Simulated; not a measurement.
**TiCO (triplet): geometry optimisation**

Aim: relax a generated start of TiCO (triplet) and see which bonds hold.

Method: UKS PBE0/def2-TZVP; program: unnamed code, Gaussian basis.

## (1) The system as given

3 atoms, charge 0, spin multiplicity 3.

Atoms are counted from 1 here; the program's logs count them from 0.

Bond lengths: Ti1–C2 2.440 Å, C2–O3 1.201 Å. Angles: Ti1–C2–O3 93.5°.

The start was built by rule and, where that kept it together, relaxed with GFN2-xTB. Sticks and bond lists go by distance. 

## (2) Relaxation

Contents of in.yaml:

```yaml
crystal:
  periodic: [false, false, false]
  atoms:
    - {symbol: Ti, position_ang: [-0.937872, -0.154626, -0.001085]}
    - {symbol: C, position_ang: [1.488715, -0.412244, 0.004043]}
    - {symbol: O, position_ang: [1.688353, 0.772080, 0.000210]}
basis:
  gaussian: {orbitals: def2-TZVP}
magnetization: {spin_polarized: true, initial_magnetization: 2}
hamiltonian: {xc: pbe0}
relax: {f_tol: 0.004, max_steps: 80}
```

Launch:

```sh
$ dft run in.yaml --threads 1 --pin off --events-out ev --progress --plain --max-ram 2176MiB
```

Log, shortened:

```text
Functional definition: PBE0
  name "PBE0"
  cite "Adamo & Barone, J. Chem. Phys. 110, 6158 (1999) doi:10.1063/1.478522"
  cite "Perdew, Burke & Ernzerhof, Phys. Rev. Lett. 77, 3865 (1996) doi:10.1103/PhysRevLett.77.3865"
  parent pbe
[...]
797 factors; their error is unknown
[...]
mean field -26187.30277732 eV, -962.3656266752 hartree, gradient 4.0e-9 eV, S^2 2.890391; 16 other end points of the search recorded, 0 dependent functions left out
[...]
reference -26187.30280916 eV, -962.3656278451 hartree; 19, 17 occupied and 88, 90 virtual orbitals, 797 factors
relax step   1: F+E_penalty+E_count = -26187.30277732 eV  Δ(F+E_penalty+E_count) = +0.000e0 eV  max|allowed force component| = 2.850e0 eV/Å  Δτ_max = 0.0000 Å  (1917 SCF iters, accepted)
[...]
relax step   3: F+E_penalty+E_count = -26187.48276672 eV  Δ(F+E_penalty+E_count) = -5.291e-2 eV  max|allowed force component| = 2.185e0 eV/Å  Δτ_max = 0.1970 Å  (181 SCF iters, accepted)
[...]
relax step   5: F+E_penalty+E_count = -26187.59293675 eV  Δ(F+E_penalty+E_count) = -4.745e-2 eV  max|allowed force component| = 3.541e0 eV/Å  Δτ_max = 0.1923 Å  (588 SCF iters, accepted)
[...]
relax step   7: F+E_penalty+E_count = -26187.80827861 eV  Δ(F+E_penalty+E_count) = -3.689e-2 eV  max|allowed force component| = 4.697e-1 eV/Å  Δτ_max = 0.0426 Å  (87 SCF iters, accepted)
[...]
relax step   9: F+E_penalty+E_count = -26187.81188780 eV  Δ(F+E_penalty+E_count) = -5.460e-4 eV  max|allowed force component| = 9.994e-3 eV/Å  Δτ_max = 0.0080 Å  (84 SCF iters, accepted)
[...]
relax step  10: F+E_penalty+E_count = -26187.81189047 eV  Δ(F+E_penalty+E_count) = -2.671e-6 eV  max|allowed force component| = 4.644e-4 eV/Å  Δτ_max = 0.0003 Å  (71 SCF iters, accepted)
797 factors; their error is unknown
[...]
mean field -26187.81189047 eV, -962.3843362383 hartree, gradient 6.5e-6 eV, S^2 2.235364; 6 other end points of the search recorded, 0 dependent functions left out
[...]
reference -26187.81192693 eV, -962.3843375783 hartree; 19, 17 occupied and 88, 90 virtual orbitals, 797 factors
Total energy: -26187.81192693 eV, -962.3843375783 hartree
Atom 0 at    -0.524846     0.009922    -0.000948 Å, force     0.000343     0.000219    -0.000000 eV/Å
Atom 1 at     1.481962    -0.513161     0.004387 Å, force     0.000122     0.000079    -0.000000 eV/Å
Atom 2 at     1.282080     0.708449    -0.000272 Å, force    -0.000464    -0.000298     0.000000 eV/Å
Dipole moment:    -0.833050     0.070809    -0.001698 e Å
```

Wall time 3.4 min (1 thread of Intel Xeon 6975P-C, shared host); peak memory 0.33 GiB.

The steps of the relaxation:

```csv
step,energy from step 1 (eV),largest force component (eV/Å)
1,0.0000,2.8498
2,-0.1271,0.4584
3,-0.1800,2.1853
4,-0.2427,0.9910
5,-0.2902,3.5410
6,-0.4686,1.2465
7,-0.5055,0.4697
8,-0.5086,0.0658
9,-0.5091,0.0100
10,-0.5091,0.0005
```

Bond lengths before and after, largest changes first:

```csv
bond,before (Å),after (Å),change (Å)
Ti1–O3,2.785,1.937,-0.848
Ti1–C2,2.440,2.074,-0.366
C2–O3,1.201,1.238,+0.037
```

Mulliken charges at the end point, from the report:

```csv
atom,value (e)
Ti1,0.46
C2,-0.20
O3,-0.25
```

At the end: Bond lengths: Ti1–C2 2.074 Å, Ti1–O3 1.937 Å, C2–O3 1.238 Å. Angles: C2–Ti1–O3 35.7°, Ti1–C2–O3 66.1°, Ti1–O3–C2 78.2°.

## (3) Outcome

```
                  quantity           value
                     steps              10
             energy gained        0.509 eV
shift from the start (rms)         0.354 Å
              total energy  -26187.8119 eV
             dipole moment          4.02 D
                      ⟨S²⟩           2.235
```

What this shows: By distance, Ti1–O3 formed. Ti1–O3 went from 2.785 to 1.937 Å. The determinant is spin-contaminated (excess 0.24). No vibrations were run, so this is a stationary point, not a proven minimum, and this spin need not be the ground state's.
